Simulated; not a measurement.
# C₆H₁₄Si: one molecule under many settings, part 2 of 2

Gaussian basis; the settings change from run to run.

## Step 6: RPA/def2-TZVPP

Set apart from the defaults: correlated electrons set to outside_noble_gas.

Contents of in.yaml:

```yaml
crystal:
  periodic: [false, false, false]
  atoms:
    - {symbol: C, position_ang: [1.871226, -0.734186, 0.581773]}
    - {symbol: C, position_ang: [0.908363, -0.981762, -0.588485]}
    - {symbol: C, position_ang: [1.219434, -2.303363, -1.279682]}
    - {symbol: Si, position_ang: [-0.817248, -0.985204, 0.230284]}
    - {symbol: C, position_ang: [-1.089145, 0.870343, 0.613154]}
    - {symbol: C, position_ang: [-2.553186, 1.155688, 0.942569]}
    - {symbol: C, position_ang: [-0.515728, 1.921728, -0.328449]}
    - {symbol: H, position_ang: [1.806787, 0.286941, 0.964526]}
    - {symbol: H, position_ang: [1.680451, -1.415996, 1.421423]}
    - {symbol: H, position_ang: [2.906827, -0.910905, 0.271747]}
    - {symbol: H, position_ang: [1.012590, -0.160959, -1.306386]}
    - {symbol: H, position_ang: [1.103406, -3.146606, -0.591228]}
    - {symbol: H, position_ang: [0.553143, -2.486453, -2.126824]}
    - {symbol: H, position_ang: [2.248516, -2.324182, -1.655795]}
    - {symbol: H, position_ang: [-0.525742, 0.918863, 1.567733]}
    - {symbol: H, position_ang: [-3.169265, 1.128876, 0.038324]}
    - {symbol: H, position_ang: [-2.677730, 2.147654, 1.389455]}
    - {symbol: H, position_ang: [-2.965961, 0.418236, 1.635949]}
    - {symbol: H, position_ang: [0.561328, 1.814600, -0.469336]}
    - {symbol: H, position_ang: [-0.698440, 2.932843, 0.051971]}
    - {symbol: H, position_ang: [-0.984123, 1.864344, -1.316019]}
basis:
  gaussian: {orbitals: def2-TZVPP}
hamiltonian: {xc: {name: HF}}
correlation: {method: rpa, electrons: outside_noble_gas}
```

On the command line:

```console
$ dft run in.yaml --threads 2 --pin off --events-out ev --progress --plain --max-ram 20480MiB --backend cuda --devices 0, --max-vram 18GiB
```

Output:

```text
Functional definition: HF
  name "HF"
  cite "Fock, Z. Phys. 61, 126 (1930) doi:10.1007/BF01340294"
  parent pbe
  exchange = exact_x
  correlation = 0
2437 factors; integrals over basis functions are off by at most 9.6e-4 eV
mean field evaluation 1: about -14260.3857 eV, gradient 4.9e1 eV
mean field evaluation 2: about -14260.7077 eV, gradient 4.9e1 eV
mean field evaluation 4: about -14267.4962 eV, gradient 5.4e0 eV
mean field evaluation 8: about -14267.6168 eV, gradient 3.1e-1 eV
mean field -14267.61738759 eV, -524.3252680556 hartree, gradient 4.1e-6 eV, S^2 0.000000; 0 other end points of the search recorded, 0 dependent functions left out; unrestricted orbitals would lower it
mean field evaluation 16: about -14267.6387 eV, gradient 4.0e0 eV
11 core orbitals not correlated: weight in the atoms' cores, before any rotation towards them, 1.000 or more for the frozen orbitals, at most 0.000 for the correlated occupied ones
reference -14267.61738759 eV, -524.3252680556 hartree; 21, 21 occupied and 392, 392 virtual orbitals, 2437 factors
Total energy: -14307.08892201 eV, -525.7758201909 hartree
```

Wall time 4.3 s (1 × H100 (card shared with other runs) with 2 threads of AMD EPYC 7R13, shared host); peak host memory 2 GiB.

## Step 7: r2SCAN0/def2-TZVPP

Set apart from the defaults: unrestricted orbitals, the search for lower states set to light.

Changes to in.yaml since step 6:

```diff
@@ -26,3 +26,5 @@
   gaussian: {orbitals: def2-TZVPP}
-hamiltonian: {xc: {name: HF}}
-correlation: {method: rpa, electrons: outside_noble_gas}
+magnetization: {spin_polarized: true, initial_magnetization: 0}
+hamiltonian: {xc: {name: r2SCAN0}}
+scf: {lower_state_search: light}
+output: {forces: true}
```

Same command.

Output (excerpt; [...] marks lines left out):

```text
Functional definition: r2SCAN0
  name "r2SCAN0"
  cite "Bursch, Neugebauer, Ehlert & Grimme, J. Chem. Phys. 156, 134105 (2022) doi:10.1063/5.0086040"
  cite "Furness, Kaplan, Ning, Perdew & Sun, J. Phys. Chem. Lett. 11, 8208 (2020) doi:10.1021/acs.jpclett.0c02405"
  cite "Furness, Kaplan, Ning, Perdew & Sun, J. Phys. Chem. Lett. 11, 9248 (2020) doi:10.1021/acs.jpclett.0c03077"
  parent r2scan
[...]
2197 factors; their error is unknown
[...]
mean field -14324.00770471 eV, -526.3975739869 hartree, gradient 6.7e-6 eV, S^2 0.130520; 3 other end points of the search recorded, 0 dependent functions left out
[...]
reference -14324.00771952 eV, -526.3975745313 hartree; 32, 32 occupied and 392, 392 virtual orbitals, 2197 factors
Total energy: -14324.00771952 eV, -526.3975745313 hartree
Atom 0 at     1.871226    -0.734186     0.581773 Å, force     0.122573     0.009454     0.083313 eV/Å
[...]
Atom 11 at     1.103406    -3.146606    -0.591228 Å, force     0.024434     0.139034    -0.104356 eV/Å
Atom 12 at     0.553143    -2.486453    -2.126824 Å, force     0.106576     0.032078     0.139220 eV/Å
Atom 13 at     2.248516    -2.324182    -1.655795 Å, force    -0.162030     0.002815     0.062224 eV/Å
Atom 14 at    -0.525742     0.918863     1.567733 Å, force    -0.091001     0.024165    -0.141234 eV/Å
Atom 15 at    -3.169265     1.128876     0.038324 Å, force     0.105451     0.002267     0.139100 eV/Å
Atom 16 at    -2.677730     2.147654     1.389455 Å, force     0.021534    -0.156353    -0.072797 eV/Å
Atom 17 at    -2.965961     0.418236     1.635949 Å, force     0.066172     0.126479    -0.109835 eV/Å
Atom 18 at     0.561328     1.814600    -0.469336 Å, force    -0.177270     0.019082     0.026558 eV/Å
Atom 19 at    -0.698440     2.932843     0.051971 Å, force     0.019729    -0.166367    -0.050118 eV/Å
Atom 20 at    -0.984123     1.864344    -1.316019 Å, force     0.070533     0.003354     0.154278 eV/Å
Dipole moment:     0.184795     0.236530    -0.061065 e Å
```

Run time: 13 s. Hardware: 1 × H100 (card shared with other runs) with 2 threads of AMD EPYC 7R13, shared host; peak host memory 1.1 GiB.

Largest force 0.224 eV/Å, dipole 1.47 D, ⟨S²⟩ 0.131. The spin excess of 0.13 shows a contaminated determinant.

## Step 8: CAM-B3LYP/cc-pVTZ-DK

Options: a grid of angular degree 11, a point charge of 2.00 e beside it, D3(BJ) dispersion.

Changes to in.yaml since step 7:

```diff
@@ -25,6 +25,4 @@
 basis:
-  gaussian: {orbitals: def2-TZVPP}
-magnetization: {spin_polarized: true, initial_magnetization: 0}
-hamiltonian: {xc: {name: r2SCAN0}}
-scf: {lower_state_search: light}
+  gaussian: {orbitals: cc-pVTZ-DK, final_grid: {core_spheres: 5, valence_spheres: 4, degree: 11}, point_charges: [{charge: 2.00, position_ang: [6.521, -0.418, 0.702]}]}
+hamiltonian: {xc: {name: CAM-B3LYP}, dispersion: d3bj}
 output: {forces: true}
```

The command is unchanged.

Output (excerpt; [...] marks lines left out):

```text
Functional definition: CAM-B3LYP
  name "CAM-B3LYP"
  cite "Yanai, Tew & Handy, Chem. Phys. Lett. 393, 51 (2004) doi:10.1016/j.cplett.2004.06.011"
  cite "Iikura, Tsuneda, Yanai & Hirao, J. Chem. Phys. 115, 3540 (2001) doi:10.1063/1.1383587"
  cite "Becke, Phys. Rev. A 38, 3098 (1988) doi:10.1103/PhysRevA.38.3098"
  cite "Lee, Yang & Parr, Phys. Rev. B 37, 785 (1988) doi:10.1103/PhysRevB.37.785"
  cite "Vosko, Wilk & Nusair, Can. J. Phys. 58, 1200 (1980) doi:10.1139/p80-159"
[...]
  # Exact exchange under (alpha + beta erf(omega r))/r, Becke's under what is left of 1/r.
[...]
2115 factors; their error is unknown
591 factors; integrals over basis functions are off by at most 8.3e-6 eV
[...]
mean field -14344.97020837 eV, -527.1679317875 hartree, gradient 4.1e-5 eV, S^2 0.000000; 0 other end points of the search recorded, 0 dependent functions left out
[...]
Atom 11 at     1.103406    -3.146606    -0.591228 Å, force    -0.031594    -0.005238    -0.090346 eV/Å
Atom 12 at     0.553143    -2.486453    -2.126824 Å, force     0.123267     0.013184     0.114209 eV/Å
Atom 13 at     2.248516    -2.324182    -1.655795 Å, force     0.028865    -0.024026    -0.033173 eV/Å
Atom 14 at    -0.525742     0.918863     1.567733 Å, force    -0.016110     0.059405    -0.066397 eV/Å
Atom 15 at    -3.169265     1.128876     0.038324 Å, force     0.097750     0.037518     0.089488 eV/Å
Atom 16 at    -2.677730     2.147654     1.389455 Å, force     0.011488    -0.108066    -0.057375 eV/Å
Atom 17 at    -2.965961     0.418236     1.635949 Å, force     0.041399     0.118923    -0.096147 eV/Å
Atom 18 at     0.561328     1.814600    -0.469336 Å, force    -0.063957    -0.036062    -0.028350 eV/Å
Atom 19 at    -0.698440     2.932843     0.051971 Å, force     0.001812    -0.113068    -0.083563 eV/Å
Atom 20 at    -0.984123     1.864344    -1.316019 Å, force     0.021229     0.010632     0.146619 eV/Å
Dipole moment:    -0.658007     0.269471    -0.107687 e Å
```

Run time: 4.6 s. Hardware: 1 × H100 (card shared with other runs) with 2 threads of AMD EPYC 7R13, shared host; peak host memory 1.1 GiB.

Largest force 0.723 eV/Å, dipole 3.45 D.

## Step 9: SVWN5/aug-cc-pVTZ

This run has high accuracy.

Changes to in.yaml since step 8:

```diff
@@ -25,4 +25,4 @@
 basis:
-  gaussian: {orbitals: cc-pVTZ-DK, final_grid: {core_spheres: 5, valence_spheres: 4, degree: 11}, point_charges: [{charge: 2.00, position_ang: [6.521, -0.418, 0.702]}]}
-hamiltonian: {xc: {name: CAM-B3LYP}, dispersion: d3bj}
-output: {forces: true}
+  gaussian: {orbitals: aug-cc-pVTZ}
+hamiltonian: {xc: {name: SVWN5}}
+accuracy: high
```

Launched as before.

Output:

```text
Functional definition: SVWN5
  name "SVWN5"
  cite "Dirac, Proc. Camb. Phil. Soc. 26, 376 (1930) doi:10.1017/S0305004100016108"
  cite "Slater, Phys. Rev. 81, 385 (1951) doi:10.1103/PhysRev.81.385"
  cite "Vosko, Wilk & Nusair, Can. J. Phys. 58, 1200 (1980) doi:10.1139/p80-159"
  exchange = slater_x
  correlation = vwn5_c
9606 factors; integrals over basis functions are off by at most 1.3e-8 eV
mean field evaluation 1: about -14196.8456 eV, gradient 1.3e2 eV
mean field evaluation 2: about -13978.3361 eV, gradient 2.8e2 eV
mean field evaluation 4: about -14234.2517 eV, gradient 3.3e1 eV
mean field evaluation 8: about -14236.8431 eV, gradient 6.1e-1 eV
mean field evaluation 16: about -14236.8489 eV, gradient 1.1e-3 eV
mean field -14236.84893025 eV, -523.1945481039 hartree, gradient 6.9e-8 eV, S^2 0.000000; 0 other end points of the search recorded, 0 dependent functions left out
reference -14236.84893859 eV, -523.1945484102 hartree; 32, 32 occupied and 616, 616 virtual orbitals, 9606 factors
Total energy: -14236.84893859 eV, -523.1945484102 hartree
```

Run time: 26 s. Hardware: 1 × H100 (card shared with other runs) with 2 threads of AMD EPYC 7R13, shared host; peak host memory 2.7 GiB.

## Step 10: r2SCAN0/STO-3G

Set apart from the defaults: density fitting with cc-pVTZ-jkfit, a grid of angular degree 11, D4 dispersion.

Changes to in.yaml since step 9:

```diff
@@ -25,4 +25,4 @@
 basis:
-  gaussian: {orbitals: aug-cc-pVTZ}
-hamiltonian: {xc: {name: SVWN5}}
-accuracy: high
+  gaussian: {orbitals: STO-3G, fitting: {mean_field: cc-pVTZ-jkfit}, final_grid: {core_spheres: 5, valence_spheres: 4, degree: 11}}
+hamiltonian: {xc: {name: r2SCAN0}, dispersion: d4}
+output: {forces: true}
```

On the command line:

```console
$ dft run in.yaml --threads 2 --pin off --events-out ev --progress --plain --max-ram 20480MiB --backend cpu
```

Output (excerpt; [...] marks lines left out):

```text
Functional definition: r2SCAN0
  name "r2SCAN0"
  cite "Bursch, Neugebauer, Ehlert & Grimme, J. Chem. Phys. 156, 134105 (2022) doi:10.1063/5.0086040"
  cite "Furness, Kaplan, Ning, Perdew & Sun, J. Phys. Chem. Lett. 11, 8208 (2020) doi:10.1021/acs.jpclett.0c02405"
  cite "Furness, Kaplan, Ning, Perdew & Sun, J. Phys. Chem. Lett. 11, 9248 (2020) doi:10.1021/acs.jpclett.0c03077"
  parent r2scan
[...]
1015 factors; integrals over basis functions are off by at most 8.4e-4 eV
[...]
mean field -14155.09898796 eV, -520.1902931367 hartree, gradient 2.4e-5 eV, S^2 0.000000; 0 other end points of the search recorded, 0 dependent functions left out
[...]
reference -14155.09900559 eV, -520.1902937847 hartree; 32, 32 occupied and 21, 21 virtual orbitals, 1015 factors
Total energy: -14155.26235400 eV, -520.1962967280 hartree
[...]
Atom 11 at     1.103406    -3.146606    -0.591228 Å, force     0.033824     0.045938    -0.042092 eV/Å
Atom 12 at     0.553143    -2.486453    -2.126824 Å, force    -0.015852     0.086455     0.010545 eV/Å
Atom 13 at     2.248516    -2.324182    -1.655795 Å, force     0.028404    -0.042949    -0.058911 eV/Å
Atom 14 at    -0.525742     0.918863     1.567733 Å, force    -0.149608     0.364380    -0.179994 eV/Å
Atom 15 at    -3.169265     1.128876     0.038324 Å, force     0.024720     0.009810    -0.049698 eV/Å
Atom 16 at    -2.677730     2.147654     1.389455 Å, force     0.006917    -0.028607     0.023770 eV/Å
Atom 17 at    -2.965961     0.418236     1.635949 Å, force     0.002499    -0.124457     0.068226 eV/Å
Atom 18 at     0.561328     1.814600    -0.469336 Å, force     0.057201    -0.179926     0.102585 eV/Å
Atom 19 at    -0.698440     2.932843     0.051971 Å, force     0.020231    -0.028260     0.013094 eV/Å
Atom 20 at    -0.984123     1.864344    -1.316019 Å, force    -0.017448    -0.022645     0.042759 eV/Å
Dipole moment:     0.016309     0.003873     0.008933 e Å
```

Wall time 1 s (2 threads of AMD EPYC 7R13, shared host); peak memory 1.1 GiB.

Largest force 1.539 eV/Å, dipole 0.09 D.

## Step 11: The runs in one table

```tsv
level	charge	multiplicity	geometry	functions	energy (eV)	time
r2SCAN50/aug-pcseg-2	0	1	relaxed	648	-14323.692	24 s
PBE-QIDH/cc-pVTZ-DK	1	2	shaken	410	-14325.280	5.5 s
CCSD/def2-SVP	0	1	shaken	172	-14267.503	2.7 s
LC-wPBE/def2-TZVP	0	1	relaxed	307	-14322.813	3.3 s
RPA/def2-TZVPP	0	1	relaxed	424	-14307.089	4.3 s
r2SCAN0/def2-TZVPP	0	1	relaxed	424	-14324.008	13 s
CAM-B3LYP/cc-pVTZ-DK	0	1	relaxed, point charge	410	-14345.418	4.6 s
SVWN5/aug-cc-pVTZ	0	1	relaxed	648	-14236.849	26 s
r2SCAN0/STO-3G	0	1	relaxed	53	-14155.262	1 s
```

## Step 12: Outcome

This closing draws on all 2 parts.

| quantity | value |
| --- | --- |
| runs | 9 |
| quickest | r2SCAN0/STO-3G, 1 s |
| slowest | SVWN5/aug-cc-pVTZ, 26 s |
| spread of total energies, same state and geometry | 168.7 eV |
| dipole, same state and geometry | 0.09 to 1.57 D |

In words: Run time spans a factor of 26, from r2SCAN0/STO-3G to SVWN5/aug-cc-pVTZ. The jobs differ in tasks and options as well as level. The totals spread over 169 eV; they can't be compared across methods or bases. At the PBE0-D4/def2-TZVP geometry and in the same state, runs without warnings or point charges leave forces up to 1.54 eV/Å (r2SCAN0/STO-3G).
